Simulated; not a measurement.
# GaH₂− (singlet): correlated methods under varied settings, part 2 of 2

Gaussian basis; the settings change from run to run. Earlier steps stand in the parts before.

## (4) CCSD(T) on UHF/pcseg-2

in.yaml reads:

```yaml
crystal:
  periodic: [false, false, false]
  atoms:
    - {symbol: Ga, position_ang: [0.000000, -0.022229, 0.000000]}
    - {symbol: H, position_ang: [0.000000, 0.768845, -1.383112]}
    - {symbol: H, position_ang: [0.000000, 0.768845, 1.383112]}
basis:
  gaussian: {orbitals: pcseg-2, fitting: {mean_field: def2-universal-jkfit}}
total_charge: -1
magnetization: {spin_polarized: true, initial_magnetization: 0}
correlation: {method: ccsd_t, electrons: outside_noble_gas}
scf: {lower_state_search: full}
```

Started as:

```
dft run in.yaml --threads 1 --pin off --events-out ev --progress --plain --max-ram 2393MiB
```

Standard output:

```text
Functional definition: HF
  name "HF"
  cite "Fock, Z. Phys. 61, 126 (1930) doi:10.1007/BF01340294"
  parent pbe
  exchange = exact_x
  correlation = 0
302 factors; integrals over basis functions are off by at most 1.3e0 eV
mean field evaluation 1: about -52363.7471 eV, gradient 8.2e0 eV
mean field evaluation 2: about -52364.2601 eV, gradient 4.1e0 eV
mean field evaluation 4: about -52364.3479 eV, gradient 2.7e-1 eV
mean field evaluation 8: about -52364.4407 eV, gradient 6.1e-1 eV
mean field evaluation 16: about -52364.3479 eV, gradient 2.7e-1 eV
mean field evaluation 32: about -52364.0914 eV, gradient 3.2e-6 eV
mean field evaluation 64: about -52364.6067 eV, gradient 4.9e-6 eV
mean field evaluation 96: about -52364.6053 eV, gradient 1.2e-1 eV
mean field evaluation 128: about -52361.7000 eV, gradient 1.3e-3 eV
mean field evaluation 160: about -52361.7000 eV, gradient 4.8e-4 eV
mean field evaluation 192: about -52361.6766 eV, gradient 1.1e0 eV
mean field evaluation 224: about -52364.3084 eV, gradient 7.6e-1 eV
mean field evaluation 256: about -52361.6999 eV, gradient 1.6e-2 eV
mean field evaluation 288: about -52361.3189 eV, gradient 9.6e-2 eV
mean field -52364.60669820 eV, -1924.3638021536 hartree, gradient 4.9e-6 eV, S^2 0.694883; 15 other end points of the search recorded, 0 dependent functions left out
determinant -52364.60669820 eV, -1924.3638021536 hartree, with singles and doubles -52367.51180896 eV, -1924.4705630048 hartree
determinant -52364.09144008 eV, -1924.3448667671 hartree, with singles and doubles -52367.04416664 eV, -1924.4533774666 hartree
determinant -52361.69995060 eV, -1924.2569811497 hartree, with singles and doubles -52364.33342073 eV, -1924.3537593917 hartree
determinant -52361.62031988 eV, -1924.2540547745 hartree, with singles and doubles -52364.82783223 eV, -1924.3719286793 hartree
determinant -52361.31937614 eV, -1924.2429952963 hartree, with singles and doubles -52364.21895905 eV, -1924.3495530026 hartree
determinant -52364.60669820 eV, -1924.3638021536 hartree, with singles and doubles -52367.48912851 eV, -1924.4697295138 hartree
determinant -52364.09144008 eV, -1924.3448667671 hartree, with singles and doubles -52366.99103207 eV, -1924.4514248072 hartree
determinant -52364.35076446 eV, -1924.3543967620 hartree, with singles and doubles -52367.58660369 eV, -1924.4733116604 hartree
14 core orbitals not correlated: weight in the atoms' cores, before any rotation towards them, 0.999 or more for the frozen orbitals, at most 0.001 for the correlated occupied ones
reference -52364.60669820 eV, -1924.3638021536 hartree; 3, 3 occupied and 54, 54 virtual orbitals, 302 factors
second order -2.20970164 eV of doubles, -0.00000000 eV of singles
cycle   1  -2.88243024 eV  change    7.5e-8 eV  update   4.5e-6
perturbative correction -0.07778517 eV, -0.0028585523 hartree
Total energy: -52367.56691361 eV, -1924.4725880634 hartree
```

Run time: 9 s. Hardware: 1 thread of Arm Neoverse V1, shared host.

From the report: ⟨S²⟩ of the determinant 0.695 (pure singlet: 0.00); correlation -2.9602 eV; T1 0.103; largest double amplitude 0.09. The determinant is far from a pure spin state, so its energy mixes those of several spin states (harmless only where they are near-degenerate, as at dissociation).

## (5) CCSDT(Q) on UHF/STO-3G

in.yaml reads:

```yaml
crystal:
  periodic: [false, false, false]
  atoms:
    - {symbol: Ga, position_ang: [0.000000, -0.022229, 0.000000]}
    - {symbol: H, position_ang: [0.000000, 0.768845, -1.383112]}
    - {symbol: H, position_ang: [0.000000, 0.768845, 1.383112]}
basis:
  gaussian: {orbitals: STO-3G}
total_charge: -1
magnetization: {spin_polarized: true, initial_magnetization: 0}
correlation: {method: ccsdt_q, electrons: outside_noble_gas, diis_vectors: 4}
output: {forces: true}
```

The command is unchanged.

Standard output:

```text
Functional definition: HF
  name "HF"
  cite "Fock, Z. Phys. 61, 126 (1930) doi:10.1007/BF01340294"
  parent pbe
  exchange = exact_x
  correlation = 0
227 factors; integrals over basis functions are off by at most 3.7e-8 eV
mean field evaluation 1: about -51749.0493 eV, gradient 5.1e0 eV
mean field evaluation 2: about -51749.0527 eV, gradient 5.1e0 eV
mean field evaluation 4: about -51749.7197 eV, gradient 5.0e-1 eV
mean field evaluation 8: about -51749.7149 eV, gradient 7.7e-2 eV
mean field evaluation 16: about -51755.8126 eV, gradient 2.3e-2 eV
mean field evaluation 32: about -51755.8561 eV, gradient 4.5e-6 eV
mean field evaluation 64: about -51755.8481 eV, gradient 3.8e-1 eV
mean field evaluation 96: about -51755.7735 eV, gradient 2.0e-6 eV
mean field evaluation 128: about -51755.8344 eV, gradient 8.0e-1 eV
mean field evaluation 160: about -51755.7744 eV, gradient 8.8e-3 eV
mean field evaluation 192: about -51755.8110 eV, gradient 1.3e-2 eV
mean field evaluation 224: about -51755.6654 eV, gradient 1.5e-2 eV
mean field evaluation 256: about -51755.6125 eV, gradient 1.1e-2 eV
mean field evaluation 288: about -51754.1607 eV, gradient 4.1e-1 eV
mean field evaluation 320: about -51753.7426 eV, gradient 2.4e-4 eV
mean field evaluation 352: about -51755.7739 eV, gradient 1.7e-1 eV
mean field evaluation 384: about -51743.2285 eV, gradient 3.6e0 eV
mean field evaluation 416: about -51753.9501 eV, gradient 6.0e-1 eV
mean field evaluation 448: about -51754.1150 eV, gradient 3.2e-1 eV
mean field evaluation 480: about -51747.7319 eV, gradient 3.5e0 eV
mean field evaluation 512: about -51755.7606 eV, gradient 1.5e0 eV
mean field evaluation 544: about -51755.6580 eV, gradient 1.9e-1 eV
mean field evaluation 576: about -51754.1121 eV, gradient 2.4e-1 eV
mean field evaluation 608: about -51753.7426 eV, gradient 1.1e-4 eV
mean field evaluation 640: about -51753.7234 eV, gradient 1.3e-2 eV
mean field evaluation 672: about -51755.6144 eV, gradient 3.8e-1 eV
mean field evaluation 704: about -51752.9780 eV, gradient 1.1e1 eV
mean field evaluation 736: about -51754.1657 eV, gradient 8.2e-3 eV
mean field evaluation 768: about -51755.8554 eV, gradient 2.6e-2 eV
mean field evaluation 800: about -51755.7735 eV, gradient 2.6e-4 eV
mean field evaluation 832: about -51753.8543 eV, gradient 4.2e-1 eV
mean field evaluation 864: about -51753.7235 eV, gradient 1.5e-3 eV
mean field -51755.85611114 eV, -1901.9926307051 hartree, gradient 3.7e-6 eV, S^2 1.008018; 27 other end points of the search recorded, 0 dependent functions left out
determinant -51755.85611114 eV, -1901.9926307051 hartree, with singles and doubles -51756.50924926 eV, -1902.0166330882 hartree
determinant -51755.81096654 eV, -1901.9909716715 hartree, with singles and doubles -51756.81925492 eV, -1902.0280255864 hartree
determinant -51755.77345685 eV, -1901.9895932158 hartree, with singles and doubles -51756.35910051 eV, -1902.0111152236 hartree
determinant -51755.66541205 eV, -1901.9856226428 hartree, with singles and doubles -51756.31639434 eV, -1902.0095458008 hartree
determinant -51755.61236426 eV, -1901.9836731724 hartree, with singles and doubles -51756.30322705 eV, -1902.0090619117 hartree
determinant -51754.16480973 eV, -1901.9304765248 hartree, with singles and doubles -51754.78993475 eV, -1901.9534494456 hartree
determinant -51754.11386630 eV, -1901.9286043883 hartree, with singles and doubles -51754.70250062 eV, -1901.9502363006 hartree
determinant -51754.05437115 eV, -1901.9264179818 hartree, with singles and doubles -51754.96914431 eV, -1901.9600352755 hartree
determinant -51753.74261717 eV, -1901.9149612343 hartree, with singles and doubles -51754.38670740 eV, -1901.9386311136 hartree
determinant -51753.72345050 eV, -1901.9142568723 hartree, with singles and doubles -51754.18064663 eV, -1901.9310585199 hartree
determinant -51749.71440262 eV, -1901.7669270800 hartree, with singles and doubles -51750.88293652 eV, -1901.8098699088 hartree
determinant -51755.85611114 eV, -1901.9926307051 hartree, with singles and doubles -51756.50943013 eV, -1902.0166397352 hartree
determinant -51755.81096654 eV, -1901.9909716715 hartree, with singles and doubles -51756.81930325 eV, -1902.0280273624 hartree
determinant -51755.77345685 eV, -1901.9895932158 hartree, with singles and doubles -51756.35933226 eV, -1902.0111237403 hartree
determinant -51755.66541205 eV, -1901.9856226428 hartree, with singles and doubles -51756.31660677 eV, -1902.0095536076 hartree
determinant -51755.61236426 eV, -1901.9836731724 hartree, with singles and doubles -51756.30346396 eV, -1902.0090706182 hartree
14 core orbitals not correlated: weight in the atoms' cores, before any rotation towards them, 0.024 or more for the frozen orbitals, at most 0.016 for the correlated occupied ones
reference -51755.81096654 eV, -1901.9909716715 hartree; 3, 3 occupied and 3, 3 virtual orbitals, 227 factors
second order -0.41724051 eV of doubles, -0.00000000 eV of singles
cycle   1  -0.55846507 eV  change   -1.4e-1 eV  update   3.6e-2
cycle   2  -0.65093678 eV  change   -9.2e-2 eV  update   1.6e-2
cycle   3  -0.65639936 eV  change   -5.5e-3 eV  update   4.0e-3
cycle   4  -0.65774813 eV  change   -1.3e-3 eV  update   1.1e-3
cycle   5  -0.65717860 eV  change    5.7e-4 eV  update   3.8e-4
cycle   6  -0.65746571 eV  change   -2.9e-4 eV  update   1.4e-4
cycle   7  -0.65751008 eV  change   -4.4e-5 eV  update   6.5e-5
cycle   8  -0.65746317 eV  change    4.7e-5 eV  update   2.3e-5
cycle   9  -0.65746513 eV  change   -2.0e-6 eV  update   2.4e-6
cycle  10  -0.65746500 eV  change    1.3e-7 eV  update   5.7e-7
perturbative correction -0.00013368 eV, -0.0000049127 hartree
WARN: the amplitudes ended 0.351 eV above the screening CCSD of this reference; a lower solution may exist
the calculation of the forces begins
mean field evaluation 896: about -51755.8088 eV, gradient 1.8e-2 eV
Total energy: -51756.46856522 eV, -1902.0151379774 hartree
Atom 0 at     0.000000    -0.022229     0.000000 Å, force     0.000000    -1.786889     0.000000 eV/Å
Atom 1 at     0.000000     0.768845    -1.383112 Å, force     0.000000     0.893445     1.614050 eV/Å
Atom 2 at     0.000000     0.768845     1.383112 Å, force    -0.000000     0.893445    -1.614050 eV/Å
Dipole moment:    -0.000000     0.438048     0.000000 e Å
```

Run time: 4.1 s. Hardware: 1 thread of Arm Neoverse V1, shared host.

From the report: ⟨S²⟩ of the determinant 1.008 (pure singlet: 0.00); correlation -0.6576 eV; T1 0.006; largest double amplitude 0.08. The determinant is far from a pure spin state, so its energy mixes those of several spin states (harmless only where they are near-degenerate, as at dissociation). The report marks this result as in doubt.

## (6) NEVPT2(8,7)/6-31G

in.yaml reads:

```yaml
crystal:
  periodic: [false, false, false]
  atoms:
    - {symbol: Ga, position_ang: [0.000000, -0.022229, 0.000000]}
    - {symbol: H, position_ang: [0.000000, 0.768845, -1.383112]}
    - {symbol: H, position_ang: [0.000000, 0.768845, 1.383112]}
basis:
  gaussian: {orbitals: 6-31G}
total_charge: -1
correlation: {method: sc_nevpt2, electrons: all, active_space: {window: {electrons: 8, orbitals: 7}}}
output: {forces: true}
```

The command is unchanged.

Standard output:

```text
Functional definition: HF
  name "HF"
  cite "Fock, Z. Phys. 61, 126 (1930) doi:10.1007/BF01340294"
  parent pbe
  exchange = exact_x
  correlation = 0
318 factors; integrals over basis functions are off by at most 4.1e-4 eV
mean field evaluation 1: about -52354.4190 eV, gradient 1.0e1 eV
mean field evaluation 2: about -52354.4303 eV, gradient 1.0e1 eV
mean field evaluation 4: about -52354.8155 eV, gradient 1.3e0 eV
mean field evaluation 8: about -52354.8296 eV, gradient 1.6e-3 eV
mean field -52354.82961270 eV, -1924.0045008887 hartree, gradient 5.4e-6 eV, S^2 0.000000; 0 other end points of the search recorded, 0 dependent functions left out; unrestricted orbitals would lower it
reference -52354.82961270 eV, -1924.0045008887 hartree; 17, 17 occupied and 16, 16 virtual orbitals, 318 factors
state -52355.87803043 eV, -1924.0430295296 hartree
state -52355.87803043 eV, -1924.0430295296 hartree; corrected -52362.14696239 eV, -1924.2734085300 hartree
the calculation of the forces begins
Total energy: -52362.14696239 eV, -1924.2734085300 hartree
Atom 0 at     0.000000    -0.022229     0.000000 Å, force     0.000000    -2.735075    -0.000000 eV/Å
Atom 1 at     0.000000     0.768845    -1.383112 Å, force    -0.000000     1.367537    -0.653033 eV/Å
Atom 2 at     0.000000     0.768845     1.383112 Å, force    -0.000000     1.367538     0.653034 eV/Å
Dipole moment:     0.000000     0.529893     0.000000 e Å
```

Run time: 5.5 s. Hardware: 1 thread of Arm Neoverse V1, shared host.

From the report: 317 determinants; active occupations 2.00, 1.98, 1.97, 1.95, 0.05, 0.03, 0.02.

## (7) All runs side by side

Where basis and cores are those of an earlier RCCSDT(Q)/aug-cc-pVDZ run (-52366.3803 eV), and the state is the same kind, the miss against it is given. † marks a result that the program doubts.

| level | correlated | functions | energy (eV) | from RCCSDT(Q) (meV) | time |
| --- | --- | --- | --- | --- | --- |
| BCCD(T) on UHF/aug-cc-pVDZ | outside noble gas | 54 | -52366.3536 | 26.6 | 19 s |
| BCCD on RHF/cc-pVDZ | outside noble gas | 37 | -52365.7597 |  | 0.54 s |
| CCSD(T) on UHF/pcseg-2 | outside noble gas | 71 | -52367.5669 |  | 9 s |
| CCSDT(Q) on UHF/STO-3G † | outside noble gas | 20 | -51756.4686 |  | 4.1 s |
| NEVPT2(8,7)/6-31G | all | 33 | -52362.1470 |  | 5.5 s |

## (8) Summary of results

This closing draws on all 2 parts.

| quantity | value |
| --- | --- |
| runs | 5 |
| quickest | BCCD on RHF/cc-pVDZ, 0.54 s |
| slowest | BCCD(T) on UHF/aug-cc-pVDZ, 19 s |

**Reading.** Total energies in different bases, with other cores or another treatment of relativity can't be set against each other. BCCD(T) on UHF/aug-cc-pVDZ took 35 times as long as BCCD on RHF/cc-pVDZ; the jobs differ in more than the method.
